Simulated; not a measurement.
**GePH3 (triplet): one geometry, many settings at a displaced geometry (v2)**

What do other methods and options give for GePH3 (triplet) at this geometry, and how long do they take?

Method: the settings change from run to run; program: unnamed code, Gaussian basis.

28 further runs of the same task are left out: 13 that didn't finish, 15 set aside as unsound or not needed.

## 1. The geometry

The geometry is a PBE0/def2-TZVP stationary point (not a proven minimum) with its atoms shifted at random (size 0.100 Å). No spin-orbit coupling is included. The filled d shell of Ge may be among the frozen orbitals whatever the setting's name suggests; the logs give the count.

5 atoms, charge 0, spin multiplicity 3.

Atoms are counted from 1 here; the program's logs count them from 0.

Bond lengths: Ge1–P2 2.294 Å, Ge1–H3 1.580 Å, P2–H4 1.488 Å, P2–H5 1.335 Å. Angles: P2–Ge1–H3 113.8°, Ge1–P2–H4 95.7°, Ge1–P2–H5 107.8°, H4–P2–H5 101.3°.

## 2. CCSD/cc-pVDZ

Contents of in.yaml:

```yaml
crystal:
  periodic: [false, false, false]
  atoms:
    - {symbol: Ge, position_ang: [0.049795, 0.058676, 0.704775]}
    - {symbol: P, position_ang: [-0.115080, -0.138717, -1.574940]}
    - {symbol: H, position_ang: [-0.038459, -1.319952, 1.471349]}
    - {symbol: H, position_ang: [1.084103, 0.686582, -1.881240]}
    - {symbol: H, position_ang: [-1.097863, 0.667448, -1.984124]}
basis:
  gaussian: {orbitals: cc-pVDZ}
magnetization: {spin_polarized: true, initial_magnetization: 2}
hamiltonian: {xc: {name: PBE}, pseudopotentials: {relativity: scalar}}
correlation: {method: ccsd, electrons: valence}
output: {forces: true}
```

On the command line:

```sh
> dft run in.yaml --threads 1 --pin off --events-out ev --progress --plain --max-ram 2393MiB
```

Output, shortened:

```text
Functional definition: PBE
  name "PBE"
  cite "Perdew, Burke & Ernzerhof, Phys. Rev. Lett. 77, 3865 (1996) doi:10.1103/PhysRevLett.77.3865"
  parent pbe
[...]
651 factors; integrals over basis functions are off by at most 1.2e-3 eV
[...]
mean field -66325.27112086 eV, -2437.4087568081 hartree, gradient 3.9e-6 eV, S^2 2.003180; 0 other end points of the search recorded, 0 dependent functions left out
14 core orbitals not correlated: weight in the atoms' cores, before any rotation towards them, 1.000 or more for the frozen orbitals, at most 0.000 for the correlated occupied ones
reference -66275.25541511 eV, -2435.5707135237 hartree; 12, 10 occupied and 34, 36 virtual orbitals, 651 factors
second order -6.18285921 eV of doubles, -0.59305300 eV of singles
cycle   1  -7.13708989 eV  change   -3.7e-1 eV  update   7.0e-2
[...]
cycle  13  -7.43732617 eV  change    1.8e-6 eV  update   1.7e-6
[...]
Total energy: -66282.69274128 eV, -2435.8440302191 hartree
Relativity: scalar
Atom 0 at     0.049795     0.058676     0.704775 Å, force    -0.215572    -0.283104     0.633864 eV/Å
Atom 1 at    -0.115080    -0.138717    -1.574940 Å, force     2.927587    -1.492550     0.083336 eV/Å
Atom 2 at    -0.038459    -1.319952     1.471349 Å, force     0.028213     0.410728    -0.229082 eV/Å
Atom 3 at     1.084103     0.686582    -1.881240 Å, force    -1.174825    -0.435754     0.012932 eV/Å
Atom 4 at    -1.097863     0.667448    -1.984124 Å, force    -1.565402     1.800680    -0.501051 eV/Å
Dipole moment:    -0.025785     0.151827    -0.131576 e Å
```

It took 16 s on 1 thread of AMD EPYC, shared host.

From the report: ⟨S²⟩ of the determinant 2.003 (pure triplet: 2.00); correlation -7.4373 eV; T1 0.024; largest double amplitude 0.03. The orbitals are Kohn-Sham ones, so correlation energy and T1 don't compare with those on Hartree-Fock orbitals.

## 3. HF/def2-SVP

Changes to in.yaml since step 2:

```diff
@@ -9,6 +9,5 @@
 basis:
-  gaussian: {orbitals: cc-pVDZ}
-magnetization: {spin_polarized: true, initial_magnetization: 2}
-hamiltonian: {xc: {name: PBE}, pseudopotentials: {relativity: scalar}}
-correlation: {method: ccsd, electrons: valence}
-output: {forces: true}
+  gaussian: {orbitals: def2-SVP}
+magnetization: {spin_polarized: false, initial_magnetization: 2}
+hamiltonian: {xc: hf}
+output: {orbitals: {seedname: orbitals}}
```

Same command.

Output:

```text
Functional definition: HF
  name "HF"
  cite "Fock, Z. Phys. 61, 126 (1930) doi:10.1007/BF01340294"
  parent pbe
  exchange = exact_x
  correlation = 0
632 factors; integrals over basis functions are off by at most 1.3e-3 eV
mean field evaluation 1: about -65780.2327 eV, gradient 1.0e1 eV
mean field evaluation 2: about -65780.2354 eV, gradient 1.0e1 eV
mean field evaluation 4: about -65781.2116 eV, gradient 1.7e0 eV
mean field evaluation 8: about -65781.2673 eV, gradient 7.8e-2 eV
mean field -65781.26735963 eV, -2417.4169873220 hartree, gradient 1.3e-5 eV, S^2 2.000000; 0 other end points of the search recorded, 0 dependent functions left out
reference -65781.26735963 eV, -2417.4169873220 hartree; 26, 24 occupied and 39, 41 virtual orbitals, 632 factors
Total energy: -65781.26735963 eV, -2417.4169873220 hartree
```

It took 1.4 s on 1 thread of AMD EPYC, shared host.

## 4. BCCD(T) on ROHF/cc-pVDZ

Changes to in.yaml since step 3:

```diff
@@ -9,5 +9,4 @@
 basis:
-  gaussian: {orbitals: def2-SVP}
+  gaussian: {orbitals: cc-pVDZ, fitting: {mean_field: def2-universal-jkfit}}
 magnetization: {spin_polarized: false, initial_magnetization: 2}
-hamiltonian: {xc: hf}
-output: {orbitals: {seedname: orbitals}}
+correlation: {method: bccd_t, electrons: outside_noble_gas, diis_vectors: 1}
```

The command is unchanged.

Output, shortened:

```text
Functional definition: HF
  name "HF"
  cite "Fock, Z. Phys. 61, 126 (1930) doi:10.1007/BF01340294"
  parent pbe
[...]
448 factors; integrals over basis functions are off by at most 4.2e-1 eV
[...]
mean field -65790.51098920 eV, -2417.7566844432 hartree, gradient 1.7e-6 eV, S^2 2.000000; 0 other end points of the search recorded, 0 dependent functions left out
19 core orbitals not correlated: weight in the atoms' cores, before any rotation towards them, 1.000 or more for the frozen orbitals, at most 0.000 for the correlated occupied ones
reference -65790.51098920 eV, -2417.7566844432 hartree; 7, 5 occupied and 34, 36 virtual orbitals, 448 factors
second order -5.10947620 eV of doubles, -0.04636732 eV of singles
cycle   1  -5.92345350 eV  change   -7.7e-1 eV  update   7.5e-2
[...]
cycle  18  -6.21749118 eV  change   -1.8e-7 eV  update   1.1e-5
perturbative correction -0.19718795 eV, -0.0072465235 hartree
Total energy: -65796.92566834 eV, -2417.9924195534 hartree
```

Wall time 4.8 s (1 thread of AMD EPYC, shared host).

From the report: correlation -6.4147 eV; largest double amplitude 0.03.

## 5. MP2 on UHF/6-31G

Changes to in.yaml since step 4:

```diff
@@ -9,4 +9,6 @@
 basis:
-  gaussian: {orbitals: cc-pVDZ, fitting: {mean_field: def2-universal-jkfit}}
-magnetization: {spin_polarized: false, initial_magnetization: 2}
-correlation: {method: bccd_t, electrons: outside_noble_gas, diis_vectors: 1}
+  gaussian: {orbitals: 6-31G}
+magnetization: {spin_polarized: true, initial_magnetization: 2}
+correlation: {method: mp2, electrons: all}
+accuracy: high
+scf: {lower_state_search: off}
```

Launched as before.

Output, shortened:

```text
Functional definition: HF
  name "HF"
  cite "Fock, Z. Phys. 61, 126 (1930) doi:10.1007/BF01340294"
  parent pbe
[...]
901 factors; integrals over basis functions are off by at most 3.9e-9 eV
[...]
mean field -65780.32412040 eV, -2417.3823239194 hartree, gradient 1.9e-8 eV, S^2 2.009317; 0 other end points of the search recorded, 0 dependent functions left out
reference -65780.32412040 eV, -2417.3823239194 hartree; 26, 24 occupied and 22, 24 virtual orbitals, 901 factors
second order -8.25226222 eV of doubles, -0.00000000 eV of singles
Total energy: -65788.57638262 eV, -2417.6855889624 hartree
Checks for a lower state left out: stability, starts, cluster_reference, orbital_swaps, neighbouring_geometries, increment
```

It took 1.7 s on 1 thread of AMD EPYC, shared host.

From the report: ⟨S²⟩ of the determinant 2.009 (pure triplet: 2.00).

## 6. CCSDT on ROHF/6-31G

Changes to in.yaml since step 5:

```diff
@@ -10,5 +10,3 @@
   gaussian: {orbitals: 6-31G}
-magnetization: {spin_polarized: true, initial_magnetization: 2}
-correlation: {method: mp2, electrons: all}
-accuracy: high
-scf: {lower_state_search: off}
+magnetization: {spin_polarized: false, initial_magnetization: 2}
+correlation: {method: ccsdt, electrons: outside_noble_gas}
```

The command is unchanged.

Output, shortened:

```text
Functional definition: HF
  name "HF"
  cite "Fock, Z. Phys. 61, 126 (1930) doi:10.1007/BF01340294"
  parent pbe
[...]
876 factors; integrals over basis functions are off by at most 1.7e-7 eV
[...]
mean field -65780.27167595 eV, -2417.3803966217 hartree, gradient 2.6e-6 eV, S^2 2.000000; 0 other end points of the search recorded, 0 dependent functions left out
[...]
19 core orbitals not correlated: weight in the atoms' cores, before any rotation towards them, 0.998 or more for the frozen orbitals, at most 0.001 for the correlated occupied ones
reference -65780.27167595 eV, -2417.3803966217 hartree; 7, 5 occupied and 22, 24 virtual orbitals, 876 factors
second order -2.47857674 eV of doubles, -0.02886005 eV of singles
cycle   1  -3.01977108 eV  change   -5.1e-1 eV  update   7.3e-2
[...]
cycle  16  -3.38352829 eV  change    6.9e-7 eV  update   4.0e-7
Total energy: -65783.65520424 eV, -2417.5047389928 hartree
```

It took 14 s on 1 thread of AMD EPYC, shared host.

From the report: correlation -3.3835 eV; T1 0.026; largest double amplitude 0.04.

## 7. CASSCF(4,3)/STO-3G

Changes to in.yaml since step 6:

```diff
@@ -9,4 +9,5 @@
 basis:
-  gaussian: {orbitals: 6-31G}
+  gaussian: {orbitals: STO-3G}
 magnetization: {spin_polarized: false, initial_magnetization: 2}
-correlation: {method: ccsdt, electrons: outside_noble_gas}
+correlation: {active_space: {window: {electrons: 4, orbitals: 3}, states: [{multiplicity: 3, weights: [0.5, 1]}], root: 0}}
+output: {forces: true}
```

The command is unchanged.

Output, shortened:

```text
Functional definition: HF
  name "HF"
  cite "Fock, Z. Phys. 61, 126 (1930) doi:10.1007/BF01340294"
  parent pbe
[...]
430 factors; integrals over basis functions are off by at most 3.4e-8 eV
[...]
mean field -65043.91037664 eV, -2390.3196179957 hartree, gradient 3.0e-6 eV, S^2 2.000000; 0 other end points of the search recorded, 0 dependent functions left out
reference -65043.91037664 eV, -2390.3196179957 hartree; 26, 24 occupied and 4, 6 virtual orbitals, 430 factors
state -65043.51297206 eV, -2390.3050136468 hartree
state -65039.31908265 eV, -2390.1508910535 hartree
[...]
Total energy: -65043.51297206 eV, -2390.3050136468 hartree
Atom 0 at     0.049795     0.058676     0.704775 Å, force    -0.520688    -1.855700     0.667152 eV/Å
Atom 1 at    -0.115080    -0.138717    -1.574940 Å, force     4.020906    -1.276976     0.623111 eV/Å
Atom 2 at    -0.038459    -1.319952     1.471349 Å, force     0.138464     2.210422    -1.471566 eV/Å
Atom 3 at     1.084103     0.686582    -1.881240 Å, force    -2.894694    -1.013826     0.278094 eV/Å
Atom 4 at    -1.097863     0.667448    -1.984124 Å, force    -0.743987     1.936080    -0.096792 eV/Å
Dipole moment:    -0.022777     0.195166    -0.045522 e Å
```

It took 1.4 s on 1 thread of AMD EPYC, shared host.

From the report: 9 determinants; active occupations (of the averaged states) 1.67, 1.33, 1.00.

## 8. CASSCF(4,4)/cc-pVDZ

Changes to in.yaml since step 7:

```diff
@@ -9,5 +9,4 @@
 basis:
-  gaussian: {orbitals: STO-3G}
+  gaussian: {orbitals: cc-pVDZ}
 magnetization: {spin_polarized: false, initial_magnetization: 2}
-correlation: {active_space: {window: {electrons: 4, orbitals: 3}, states: [{multiplicity: 3, weights: [0.5, 1]}], root: 0}}
-output: {forces: true}
+correlation: {active_space: {window: {electrons: 4, orbitals: 4}}}
```

The command is unchanged.

Output:

```text
Functional definition: HF
  name "HF"
  cite "Fock, Z. Phys. 61, 126 (1930) doi:10.1007/BF01340294"
  parent pbe
  exchange = exact_x
  correlation = 0
650 factors; integrals over basis functions are off by at most 1.2e-3 eV
mean field evaluation 1: about -65789.4720 eV, gradient 1.0e1 eV
mean field evaluation 2: about -65789.4759 eV, gradient 1.0e1 eV
mean field evaluation 4: about -65790.4601 eV, gradient 1.3e0 eV
mean field evaluation 8: about -65790.5118 eV, gradient 2.0e-3 eV
mean field -65790.51183870 eV, -2417.7567156615 hartree, gradient 5.3e-6 eV, S^2 2.000000; 0 other end points of the search recorded, 0 dependent functions left out
reference -65790.51183870 eV, -2417.7567156615 hartree; 26, 24 occupied and 34, 36 virtual orbitals, 650 factors
state -65790.94650683 eV, -2417.7726894207 hartree
Total energy: -65790.94650683 eV, -2417.7726894207 hartree
```

It took 6 s on 1 thread of AMD EPYC, shared host.

From the report: 36 determinants; active occupations 1.97, 1.00, 1.00, 0.03.

## 9. CCSD on UHF/cc-pVDZ

Changes to in.yaml since step 8:

```diff
@@ -10,3 +10,3 @@
   gaussian: {orbitals: cc-pVDZ}
-magnetization: {spin_polarized: false, initial_magnetization: 2}
-correlation: {active_space: {window: {electrons: 4, orbitals: 4}}}
+magnetization: {spin_polarized: true, initial_magnetization: 2}
+correlation: {method: ccsd, electrons: valence, diis_vectors: 2}
```

Same command.

Output, shortened:

```text
Functional definition: HF
  name "HF"
  cite "Fock, Z. Phys. 61, 126 (1930) doi:10.1007/BF01340294"
  parent pbe
[...]
650 factors; integrals over basis functions are off by at most 1.2e-3 eV
[...]
mean field -65790.61281093 eV, -2417.7604263227 hartree, gradient 5.2e-6 eV, S^2 2.019195; 0 other end points of the search recorded, 0 dependent functions left out
14 core orbitals not correlated: weight in the atoms' cores, before any rotation towards them, 1.000 or more for the frozen orbitals, at most 0.000 for the correlated occupied ones
reference -65790.61281093 eV, -2417.7604263227 hartree; 12, 10 occupied and 34, 36 virtual orbitals, 650 factors
second order -5.57252087 eV of doubles, -0.00000000 eV of singles
cycle   1  -6.28628332 eV  change   -7.1e-1 eV  update   7.6e-2
[...]
cycle  13  -6.61882382 eV  change    1.2e-5 eV  update   2.3e-5
Total energy: -65797.23163475 eV, -2418.0036636116 hartree
```

Run time: 7 s. Hardware: 1 thread of AMD EPYC, shared host.

From the report: ⟨S²⟩ of the determinant 2.019 (pure triplet: 2.00); correlation -6.6188 eV; T1 0.015; largest double amplitude 0.03.

## 10. CCSD(T) on UHF/cc-pVDZ

Changes to in.yaml since step 9:

```diff
@@ -11,2 +11,3 @@
 magnetization: {spin_polarized: true, initial_magnetization: 2}
-correlation: {method: ccsd, electrons: valence, diis_vectors: 2}
+correlation: {method: ccsd_t, electrons: outside_noble_gas}
+scf: {lower_state_search: light}
```

The command is unchanged.

Output, shortened:

```text
Functional definition: HF
  name "HF"
  cite "Fock, Z. Phys. 61, 126 (1930) doi:10.1007/BF01340294"
  parent pbe
[...]
650 factors; integrals over basis functions are off by at most 1.2e-3 eV
[...]
mean field -65790.61281093 eV, -2417.7604263227 hartree, gradient 5.2e-6 eV, S^2 2.019195; 0 other end points of the search recorded, 0 dependent functions left out
19 core orbitals not correlated: weight in the atoms' cores, before any rotation towards them, 1.000 or more for the frozen orbitals, at most 0.000 for the correlated occupied ones
reference -65790.61281093 eV, -2417.7604263227 hartree; 7, 5 occupied and 34, 36 virtual orbitals, 650 factors
second order -5.07621540 eV of doubles, -0.00000000 eV of singles
cycle   1  -5.82041485 eV  change   -7.4e-1 eV  update   7.4e-2
[...]
cycle  12  -6.13561077 eV  change   -1.4e-6 eV  update   6.6e-6
perturbative correction -0.18688904 eV, -0.0068680455 hartree
Total energy: -65796.93531074 eV, -2417.9927739051 hartree
```

Run time: 4.5 s. Hardware: 1 thread of AMD EPYC, shared host.

From the report: ⟨S²⟩ of the determinant 2.019 (pure triplet: 2.00); correlation -6.3225 eV; T1 0.020; largest double amplitude 0.03.

## 11. The runs in one table

Where basis and cores are those of an earlier UCCSDT(Q)/cc-pVDZ run (-65796.9806 eV), and the state is the same kind, the miss against it is given.

| level | correlated | functions | energy (eV) | from UCCSDT(Q) (meV) | time |
| --- | --- | --- | --- | --- | --- |
| CCSD/cc-pVDZ (on PBE orbitals, relativity set) | valence | 60 | -66282.6927 |  | 16 s |
| HF/def2-SVP |  | 65 | -65781.2674 |  | 1.4 s |
| BCCD(T) on ROHF/cc-pVDZ | outside noble gas | 60 | -65796.9257 | 54.9 | 4.8 s |
| MP2 on UHF/6-31G | all | 48 | -65788.5764 |  | 1.7 s |
| CCSDT on ROHF/6-31G | outside noble gas | 48 | -65783.6552 |  | 14 s |
| CASSCF(4,3)/STO-3G (lowest root of an average) |  | 30 | -65043.5130 |  | 1.4 s |
| CASSCF(4,4)/cc-pVDZ |  | 60 | -65790.9465 | 6034.1 | 6 s |
| CCSD on UHF/cc-pVDZ | valence | 60 | -65797.2316 |  | 7 s |
| CCSD(T) on UHF/cc-pVDZ | outside noble gas | 60 | -65796.9353 | 45.3 | 4.5 s |

## 12. Summary of results

| quantity | value |
| --- | --- |
| runs | 9 |
| quickest | HF/def2-SVP, 1.4 s |
| slowest | CCSD/cc-pVDZ (on PBE orbitals, relativity set), 16 s |

**Reading.** Total energies in different bases, with other cores or another treatment of relativity can't be set against each other. CCSD/cc-pVDZ (on PBE orbitals, relativity set) took 11 times as long as HF/def2-SVP; the jobs differ in more than the method. Among the correlated runs with a miss given, it spans +45 to +55 meV. Hartree-Fock, CASSCF and CASCI lack dynamic correlation by design.
